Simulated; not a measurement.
# Al(001) (P6_3/mmc bulk, slab 19 Å thick) with one adsorbed N in a 2 × 2 cell: simulated STM, part 4 of 4

The task: relax Al(001) (P6_3/mmc bulk, slab 19 Å thick) with one adsorbed N in a 2 × 2 cell and compute the vacuum tail of its states by energy, as an STM tip samples it, and see how charge moves on adsorption.

DFT PBE, scalar-relativistic, plane waves, PAW. Earlier steps stand in the parts before.

## Step 7: The slab alone, at its places under the adsorbate

File input.yaml:

```yaml
crystal:
  lattice:
    - [5.65415404, 0.0, 0.0]
    - [-2.82707702, 4.89664104, 0.0]
    - [0.0, 0.0, 39.6719863132]
  atoms:
    - { symbol: Al, position: [0.1666666649, 0.3333333324, 0.2520670359] }
    - { symbol: Al, position: [0.1666666647, 0.8333333323, 0.2520670359] }
    - { symbol: Al, position: [0.666666665, 0.3333333323, 0.2520670359] }
    - { symbol: Al, position: [0.6666666648, 0.8333333322, 0.2520670359] }
    - { symbol: Al, position: [0.0, 0.0, 0.3099541922] }
    - { symbol: Al, position: [-2.0e-10, 0.4999999999, 0.3099541922] }
    - { symbol: Al, position: [0.5000000001, -1.0e-10, 0.3099541922] }
    - { symbol: Al, position: [0.4999999999, 0.4999999998, 0.3099541922] }
    - { symbol: Al, position: [0.333333335, 0.1666666674, 0.3678413393] }
    - { symbol: Al, position: [0.3333333348, 0.6666666673, 0.3678413393] }
    - { symbol: Al, position: [0.8333333351, 0.1666666673, 0.3678413393] }
    - { symbol: Al, position: [0.8333333349, 0.6666666672, 0.3678413393] }
    - { symbol: Al, position: [0.0, 0.0, 0.4257284956] }
    - { symbol: Al, position: [-2.0e-10, 0.4999999999, 0.4257284956] }
    - { symbol: Al, position: [0.5000000001, -1.0e-10, 0.4257284956] }
    - { symbol: Al, position: [0.4999999999, 0.4999999998, 0.4257284956] }
    - { symbol: Al, position: [0.1653491539, 0.3326745769, 0.4843974786] }
    - { symbol: Al, position: [0.1643014421, 0.832150721, 0.4847325993] }
    - { symbol: Al, position: [0.6651760904, 0.3334189365, 0.4847840646] }
    - { symbol: Al, position: [0.6651760902, 0.8317571533, 0.4847840646] }
    - { symbol: Al, position: [-0.0028149733, -0.0008528926, 0.5441255749] }
    - { symbol: Al, position: [-0.0028149735, 0.4980379192, 0.5441255749] }
    - { symbol: Al, position: [0.4972098798, -0.0013950603, 0.5441250739] }
    - { symbol: Al, position: [0.496279545, 0.4981397723, 0.5440575914] }
    - { symbol: Al, position: [0.3294203897, 0.1645280311, 0.604178647] }
    - { symbol: Al, position: [0.3294203894, 0.6648923582, 0.604178647] }
    - { symbol: Al, position: [0.8271441943, 0.1635720968, 0.6041532704] }
    - { symbol: Al, position: [0.8282539172, 0.6641269583, 0.6031433866] }
    - { symbol: Al, position: [-0.0089845815, -0.0074208939, 0.6626705027] }
    - { symbol: Al, position: [-0.0089845818, 0.4984363122, 0.6626705027] }
    - { symbol: Al, position: [0.4931916452, -0.0034041775, 0.6638981763] }
    - { symbol: Al, position: [0.4967261548, 0.4983630772, 0.6626857041] }
    - { symbol: Al, position: [0.1594048688, 0.3297024344, 0.7181679292] }
    - { symbol: Al, position: [0.1698905579, 0.8349452789, 0.7259608118] }
    - { symbol: Al, position: [0.6540068997, 0.3189627602, 0.7260123443] }
    - { symbol: Al, position: [0.6540068995, 0.835044139, 0.7260123443] }
basis:
  ecutwfc: 420.0
  fft_grid_basis: typed
kpoints:
  mp_grid: { grid: [6, 6, 1] }
hamiltonian:
  xc: pbe
  pseudopotentials: { kind: paw }
scf:
  occupations: { method: gaussian, width: 0.1 }
output:
  forces: true
  eigenvalues: true
  write_density: true
  volumetric_format: npy
efield:
  axis: 3
  dipole_correction: true
  ramp_width: 0.04
```

The run is started by

```
$ dft run input.yaml --threads 4 --pin off --max-ram 8847MiB --backend cpu --events-out ev --progress --plain --runs-dir out
```

Log:

```text
Warning: RAYON_NUM_THREADS=4 ignored (pool sized by the plan → 4); use --threads N
Engine: dft, aarch64-unknown-linux-gnu
Pseudopotentials: kind: paw
Pseudopotential: Al, paw, valence charge 3, recommended cutoff 420 eV (normal), Al.paw
Functional definition: PBE
  parameter kappa = 0.804
  parameter beta = 0.06672455060314922
  exchange = pbe_x(kappa = kappa, mu = beta*pi^2/3)
  correlation = pbe_c(beta = beta)
Crystal: 36 atoms, lattice volume = 1098.373 Å³
Basis set: ecut = 420 eV, 21481 PW (Γ), exchange–correlation on 80×80×540 points (8 copies of the dense FFT grid, shifted against one another)
Bands: 90, of which v1, the nominal top of the filled ones, is band 54 counted from 1 (53 counted from 0)
Symmetry: 2 space group operations
Space group: Cm (ITA 8), of the structure as read, at distance tolerance 1.0e-4 Å
k-points: 13 of 36 (time reversal used)
Non-local potential: Al, projectors of the file, l = 0: 2, l = 1: 2, l = 2: 1
PAW form: soft (Blöchl's): semilocal exchange-correlation on the pseudo side does not see the compensation charge
PAW one-centre angular grid: Al, 110 points (default); XC on 64 Gauss nodes
Initial density: superposition of atomic densities (neutral atoms: chi_scale 0, normalization atom), corrected by the library's trained network
Initial wavefunctions: pseudopotential atomic-orbital guess
Functional: x = pbe(κ = 0.804, μ = 0.2195149727645171), c = pbe(β = 0.06672455060314922)
SCF iter   1: F=—  HF=-19346.763970 eV  |F-HF|=—  |Δ(HF+E_count)|=         —  Δρ=1.71e-3  dr2=1.53e0  ethr=1.77e-3  p=0.009 e·Å  D=1.49e-3 V/Å  ΔV_dip=-0.06 eV  dr2_dipole=8.31e-2  V_vac-E_F(+/−)=4.08/4.14 eV  ⟨swp⟩=8.8  Hψ=6779  notcnv=0  defer=33
efield: sawtooth ramp at fractional position 0.9690 (placed from the atoms, in the widest stretch of the axis that holds none; the zero of the levels goes with the place), width 0.0400; the density the first Hamiltonian is built on has a dipole p = 0.009 e·Å; the dipole correction subtracts the counter field D = 1.49e-3 V/Å, which shifts the + side's vacuum level by -0.06 eV against the − side's; the planar-averaged density in the ramp window peaks in size at 1.4e-6 e/Å³
preconditioner: auto → LDOS  [metal: Δε(μ)=0.062 eV  Ē_g=6.573 eV  σ=0.100 eV  W_gap=0.31  n_scr=124 (ndim 8)  ℏωp=11.6 eV  f_vac=0.410  D(μ)=16.72/eV (n_scr^D=98)  β→1.0]
SCF iter   2: F=—  HF=-19346.733849 eV  |F-HF|=—  |Δ(HF+E_count)|=   3.01e-2  Δρ=4.92e-4  dr2=2.37e-2  ethr=1.41e-3  p=0.005 e·Å  D=7.76e-4 V/Å  ΔV_dip=-0.03 eV  dr2_dipole=3.71e-3  V_vac-E_F(+/−)=4.11/4.14 eV  ⟨swp⟩=1.0  Hψ=1352  notcnv=0  defer=56
SCF iter   3: F=—  HF=-19346.735632 eV  |F-HF|=—  |Δ(HF+E_count)|=   1.78e-3  Δρ=1.92e-4  dr2=2.85e-3  ethr=2.19e-5  p=0.005 e·Å  D=8.34e-4 V/Å  ΔV_dip=-0.03 eV  dr2_dipole=7.08e-5  V_vac-E_F(+/−)=4.07/4.11 eV  ⟨swp⟩=2.2  Hψ=1412  notcnv=0  defer=74
SCF iter   4: F=—  HF=-19346.735573 eV  |F-HF|=—  |Δ(HF+E_count)|=   5.93e-5  Δρ=5.06e-5  dr2=1.74e-4  ethr=2.64e-6  p=0.005 e·Å  D=8.37e-4 V/Å  ΔV_dip=-0.03 eV  dr2_dipole=1.23e-5  V_vac-E_F(+/−)=4.07/4.10 eV  ⟨swp⟩=2.2  Hψ=1491  notcnv=0  defer=74
SCF iter   5: F=—  HF=-19346.735547 eV  |F-HF|=—  |Δ(HF+E_count)|=   2.55e-5  Δρ=1.78e-5  dr2=1.21e-5  ethr=1.61e-7  p=0.005 e·Å  D=8.29e-4 V/Å  ΔV_dip=-0.03 eV  dr2_dipole=9.31e-7  V_vac-E_F(+/−)=4.06/4.10 eV  ⟨swp⟩=2.3  Hψ=1494  notcnv=0  defer=74
SCF iter   6: F=—  HF=-19346.735855 eV  |F-HF|=—  |Δ(HF+E_count)|=   3.07e-4  Δρ=4.93e-6  dr2=1.06e-6  ethr=1.12e-8  p=0.005 e·Å  D=8.29e-4 V/Å  ΔV_dip=-0.03 eV  dr2_dipole=1.26e-7  V_vac-E_F(+/−)=4.06/4.10 eV  ⟨swp⟩=3.1  Hψ=1843  notcnv=0  defer=74
SCF iter   7: F=—  HF=-19346.735855 eV  |F-HF|=—  |Δ(HF+E_count)|=   3.49e-7  Δρ=1.28e-6  dr2=1.48e-7  ethr=9.26e-11  p=0.005 e·Å  D=8.28e-4 V/Å  ΔV_dip=-0.03 eV  dr2_dipole=3.66e-8  V_vac-E_F(+/−)=4.06/4.10 eV  ⟨swp⟩=57.0  Hψ=10504  notcnv=0
SCF iter   8: F=-19346.735855 eV  HF=-19346.735855 eV  |F-HF|=1.41e-8  |Δ(HF+E_count)|=   5.44e-8  Δρ=3.76e-7  dr2=5.56e-9  ethr=9.26e-11  p=0.005 e·Å  D=8.27e-4 V/Å  ΔV_dip=-0.03 eV  dr2_dipole=1.09e-9  V_vac-E_F(+/−)=4.06/4.10 eV  ⟨swp⟩=14.2  Hψ=3899  notcnv=0
SCF 1 converged in 8 iterations: F = -19346.735855 eV  dr2 = 5.56e-9
SCF converged after 8 iterations
Free energy (F): -19346.735855 eV
Harris-Foulkes:  -19346.735855 eV  (|F-HF|=1.41e-8)
Internal energy: -19346.653570 eV  (E = F + TS)
E sigma→0 (E₀):  -19346.694712 eV
Entropy (-TS):   -0.082285 eV (-2.286 meV/atom)
Fermi energy:    2.406497 eV
Dipole field:    D = 0.000808 V/Å  (p = 0.004906 e·Å, saw-weighted, corrected)
Work function:   Φ+ = 4.0636 eV   Φ− = 4.0957 eV
Levels:          The Fermi level and band energies are counted from a zero that moves with the ramp; work functions are not
--- Per-component energies (eV) ---
  E_band       = -204.907435
  E_kinetic    = 815.263321
  E_local      = -55325.180286  (includes V_loc(G=0)·N_el)
  E_nonlocal   = 375.614265
  E_hartree    = 27549.329886
  E_xc         = -1426.382594
  E_vxc        = -1036.766890  (∫ρ·V_xc dr)
  E_paw        = -16824.880070  (= ΣΔE_a)
  E_vpaw       = -132.511516  (= ΣTr[D̂ρ^β])
  E_aug_tail   = -0.000077  (compensation charges beyond the density's cutoff)
  E_efield     = 0.000002  (sawtooth field / dipole correction)
  E_vefield    = 0.010028  (∫n·V_field dr)
  E_ewald      = 25489.581982
  E_smearing   = -0.082285  (= −TS)
  E_closure    = -0.000000  (closes the sum)
  Σ components = -19346.735855   (vs F -19346.735855, Δ=0.00e0)
--- Forces (eV/Å), atoms counted from 1 ---
  atom   1  Al     0.00039718     0.00022931    -0.24345636
  atom   2  Al    -0.01806061    -0.01042730    -0.24109951
  atom   3  Al    -0.00022000     0.02100846    -0.24082122
  atom   4  Al     0.01808386    -0.01069476    -0.24082122
  atom   5  Al     0.00005138    -0.00106197     0.06080974
  atom   6  Al    -0.00089400     0.00057548     0.06080974
  atom   7  Al    -0.00036280    -0.00020946     0.05900554
  atom   8  Al     0.00076210     0.00044000     0.05975726
  atom   9  Al     0.00844044    -0.00532908    -0.02683836
  atom  10  Al    -0.00039489     0.00997418    -0.02683836
  atom  11  Al    -0.00950626    -0.00548844    -0.02760825
  atom  12  Al    -0.00062337    -0.00035990    -0.01289000
  atom  13  Al    -0.00413924    -0.02308822     0.17599636
  atom  14  Al    -0.02206460     0.00795942     0.17599636
  atom  15  Al    -0.00169432    -0.00097821     0.20282979
  atom  16  Al     0.01624756     0.00938053     0.17265430
  atom  17  Al    -0.01525687    -0.00880856     0.09496997
  atom  18  Al     0.02688370     0.01552131     0.03760794
  atom  19  Al     0.01666214    -0.03994069     0.02615500
  atom  20  Al    -0.02625858     0.03440018     0.02615500
  atom  21  Al     0.00894480     0.01891060    -0.05166560
  atom  22  Al     0.02084946    -0.00170887    -0.05166560
  atom  23  Al    -0.01011374    -0.00583917    -0.04163213
  atom  24  Al    -0.01926367    -0.01112188    -0.04438995
  atom  25  Al    -0.02879626    -0.01327279    -0.04506874
  atom  26  Al    -0.02589271    -0.01830190    -0.04506874
  atom  27  Al     0.03293876     0.01901720    -0.03999767
  atom  28  Al     0.01746292     0.01008222     0.01130831
  atom  29  Al     0.00556609    -0.07488159     0.05785450
  atom  30  Al    -0.06206631     0.04226117     0.05785450
  atom  31  Al    -0.00171345    -0.00098926     0.11700167
  atom  32  Al     0.07075580     0.04085088     0.06731383
  atom  33  Al    -0.00031302    -0.00018072     0.54767905
  atom  34  Al    -0.40167517    -0.23190726    -0.20967390
  atom  35  Al     0.00056787     0.46697459    -0.21111264
  atom  36  Al     0.40469579    -0.23299550    -0.21111264
  max |Σ_I F_I| component: 2.03e-6 eV/Å
--- Band table (eV; the first three rows and the last of 13) ---
  k-point 0: bands = ["-8.7429", "-8.4860", "-8.0909", "-7.5601", "-6.8921", "-6.0999", "-5.1710", "-4.0824", "-2.8766", "-2.7640", "-2.7604", "-2.7555", "-2.6877", "-2.6806", "-2.6781", "-2.5119", "-2.5075", "-2.5044", "-2.4555", "-2.4374", "-2.4332", "-2.1406", "-2.1243", "-2.1215", "-2.0989", "-2.0788", "-2.0783", "-1.7426", "-1.6704", "-1.6699", "-1.6262", "-1.5631", "-1.5368", "-1.5366", "-1.2297", "-1.1537", "-1.1527", "-0.6178", "-0.6150", "-0.5997", "-0.2511", "-0.1990", "-0.1824", "-0.1794", "-0.0567", "-0.0541", "0.0178", "0.4871", "0.5012", "0.5013", "1.1102", "1.1110", "1.1283", "1.2692", "1.8436", "1.8451", "1.8589", "1.9614", "1.9708", "1.9727", "2.7221", "2.9863", "2.9899", "3.0002", "3.1776", "3.2435", "3.2476", "3.9642", "4.0392", "4.0419", "4.1824", "4.2423", "4.2446", "4.2890", "5.3930", "5.4575", "5.4618", "5.5383", "5.6103", "5.6141", "5.6299", "6.2036", "6.5002", "6.7382", "6.7389", "6.8544", "7.0949", "7.1282", "7.1308", "7.1563"]
  k-point 1: bands = ["-8.5718", "-8.3151", "-7.9205", "-7.3903", "-6.7231", "-5.9318", "-5.0041", "-4.5289", "-4.2773", "-3.9275", "-3.8838", "-3.5392", "-3.5384", "-3.3854", "-3.2866", "-3.2845", "-2.9227", "-2.9035", "-2.7464", "-2.6833", "-2.4039", "-2.3931", "-1.9778", "-1.7923", "-1.7889", "-1.5883", "-1.5847", "-1.5067", "-1.3684", "-1.3664", "-1.1268", "-1.0879", "-1.0801", "-0.9990", "-0.9349", "-0.6615", "-0.5020", "-0.3106", "-0.3081", "-0.0796", "-0.0026", "0.0012", "0.1063", "0.1902", "0.2561", "0.2757", "0.5661", "0.7408", "0.7465", "0.9795", "1.3492", "1.3564", "1.4324", "1.6438", "1.9429", "1.9523", "2.0513", "2.3220", "2.3529", "2.3972", "2.8690", "2.8837", "2.9334", "2.9783", "3.3563", "3.3944", "3.8512", "3.9507", "4.1200", "4.1457", "4.3568", "4.7199", "4.7315", "5.1208", "5.1984", "5.2020", "5.2973", "5.6063", "5.8951", "5.9075", "6.1179", "6.1274", "6.1813", "6.3691", "6.6003", "6.6190", "6.6578", "6.6747", "6.6844", "6.7719"]
  k-point 2: bands = ["-8.0596", "-7.8037", "-7.4105", "-6.8823", "-6.2183", "-6.0302", "-5.7763", "-5.4351", "-5.3816", "-4.8674", "-4.5042", "-4.2124", "-4.0319", "-4.0316", "-3.7829", "-3.7770", "-3.4729", "-3.3997", "-3.3924", "-3.3783", "-2.8907", "-2.8770", "-2.5246", "-2.2619", "-2.2423", "-2.1773", "-1.5133", "-1.4878", "-1.4340", "-1.0256", "-0.6486", "-0.6365", "-0.2808", "-0.1838", "-0.1832", "-0.0486", "-0.0067", "0.3965", "0.5834", "0.5934", "0.6654", "0.6691", "0.8581", "1.0365", "1.0410", "1.4180", "1.4597", "1.7478", "1.8668", "2.0297", "2.0394", "2.0696", "2.2519", "2.4604", "2.4817", "2.7625", "2.8362", "2.8607", "2.9980", "3.2527", "3.2622", "3.3672", "3.6275", "3.6285", "3.6826", "3.7808", "3.7851", "3.9283", "4.1454", "4.1975", "4.4307", "4.5653", "4.5836", "4.7264", "4.7455", "4.8123", "4.9320", "4.9874", "5.1710", "5.4965", "5.5025", "5.5202", "5.9527", "5.9698", "6.0161", "6.1020", "6.1197", "6.2672", "6.4845", "6.4901"]
  k-point 12: bands = ["-7.2114", "-7.2094", "-6.9572", "-6.9546", "-6.5784", "-6.5514", "-6.0579", "-6.0194", "-5.4005", "-5.3539", "-4.6170", "-4.5684", "-4.1974", "-4.1965", "-3.9484", "-3.9416", "-3.7010", "-3.6472", "-3.5603", "-3.5565", "-3.0536", "-3.0398", "-2.6192", "-2.5658", "-2.4006", "-2.3986", "-1.6514", "-1.6398", "-1.3859", "-1.3578", "-0.7658", "-0.7549", "-0.2423", "-0.2167", "0.2162", "0.2431", "1.0189", "1.0555", "1.1600", "1.2036", "1.6555", "1.6570", "1.8760", "1.8820", "1.9256", "1.9460", "2.0633", "2.1068", "2.1801", "2.1926", "2.2896", "2.3527", "2.3703", "2.3781", "2.5711", "2.6493", "2.8613", "2.8723", "3.0393", "3.0946", "3.2004", "3.2058", "3.7636", "3.8318", "3.9390", "4.0186", "4.1946", "4.1997", "4.3360", "4.4243", "4.4515", "4.4745", "4.6719", "4.6876", "4.8340", "4.8886", "4.9139", "4.9270", "5.2791", "5.3016", "5.4314", "5.4582", "5.5763", "5.6045", "5.8236", "5.8329", "6.0645", "6.1009", "6.2488", "6.2715"]
```

Run time: 51 s. Hardware: 4 threads of Arm Neoverse V2, shared host; peak memory 2.5 GiB.

Read from this run: work function 4.06 eV (top face), 4.10 eV (bottom face).

## Step 8: The adsorbate layer alone

File input.yaml:

```yaml
crystal:
  lattice:
    - [5.65415404, 0.0, 0.0]
    - [-2.82707702, 4.89664104, 0.0]
    - [0.0, 0.0, 39.6719863132]
  atoms:
    - { symbol: "N", position: [0.8260002873, 0.6630001434, 0.7446801042], spin: 3.0 }
basis:
  ecutwfc: 420.0
  fft_grid_basis: typed
kpoints:
  mp_grid: { grid: [6, 6, 1] }
hamiltonian:
  xc: pbe
  pseudopotentials: { kind: paw }
scf:
  occupations: { method: gaussian, width: 0.1 }
output:
  forces: true
  eigenvalues: true
  populations: true
  write_density: true
  volumetric_format: npy
efield:
  axis: 3
  dipole_correction: true
  ramp_width: 0.04
magnetization:
  spin_polarized: true
```

The run is started by

```
$ dft run input.yaml --threads 4 --pin off --max-ram 8847MiB --backend cpu --events-out ev --progress --plain --runs-dir out
```

Log (excerpt; [...] marks lines left out):

```text
Warning: RAYON_NUM_THREADS=4 ignored (pool sized by the plan → 4); use --threads N
[...]
[... 3 set-up lines as earlier in the session ...]
[...]
Crystal: 1 atoms, lattice volume = 1098.373 Å³
Basis set: ecut = 420 eV, 21481 PW (Γ), exchange–correlation on 80×80×540 points (8 copies of the dense FFT grid, shifted against one another)
[...]
Levels:          The Fermi level and band energies are counted from a zero that moves with the ramp; work functions are not
[...]
--- Forces (eV/Å), atoms counted from 1 ---
  atom   1  N     -0.00000000     0.00000000    -0.00000005
[...]
--- Band table (eV; the first three rows and the last of 14) ---
  k-point 0 ↑: bands = ["-19.7870", "-8.2100", "-8.1876", "-8.1876", "-0.9926", "-0.0261", "0.0940", "0.2626"]
[...]
--- Löwdin populations: 1 site ---
  site symbol       q [e]    m [muB]
     0      N      4.9956     2.9983
  spilling = 0.000882 (of n_electrons = 5.000000)
```

Wall time 8.3 s (4 threads of Arm Neoverse V2, shared host); peak memory 1.1 GiB.

Read from this run: gap on the mesh 4.08 eV.

## Step 9: Density difference of adsorption

Slab with adsorbate less slab and adsorbate layer alone, all at the adsorbed geometry (valence pseudo-densities).

About 0.05 electrons move from the surface to the adsorbate side of the mid-plane, and 0.89 electrons are displaced in all. The induced dipole is −0.09 e Å per cell along the outward normal.

The interaction energy at fixed geometry is −6.51 eV per adsorbate: a strong chemical bond. The adsorbate kept the symmetry of its starting site, which needn't be the most stable one. The top face's vacuum level stands 4.61 eV above the Fermi level with the adsorbate and 4.06 eV for the slab alone at the same geometry (+0.55 eV).

## Step 10: Summary of results

This closing draws on all 4 parts.

| quantity | value |
| --- | --- |
| work function, top face | 4.61 eV |
| gap of the slab on its mesh | none (metal) |
| corrugation at −0.25 V, tip 2.5 Å up | 30 pm |
| corrugation at +0.25 V, tip 2.5 Å up | 34 pm |
| interaction energy at fixed geometry | -6.51 eV |
| height of the adsorbate over the top atom | 0.74 Å |

**Reading.** At −0.25 V the brightest spots lie over the Al atoms about 2.5 Å below the slab's top atoms away from the adsorbate and the adsorbed N atom; the darkest points are over the Al atoms about 2.5 Å below the slab's top atoms next to the adsorbate. At +0.25 V the brightest spots lie over the Al atoms about 2.5 Å below the slab's top atoms away from the adsorbate; the darkest points are over the Al atoms about 2.5 Å below the slab's top atoms next to the adsorbate. The interaction energy at fixed geometry is −6.51 eV per adsorbate: a strong chemical bond. The adsorbate kept the symmetry of its starting site, which needn't be the most stable one. The model has an s-wave tip and no tip-sample forces. 
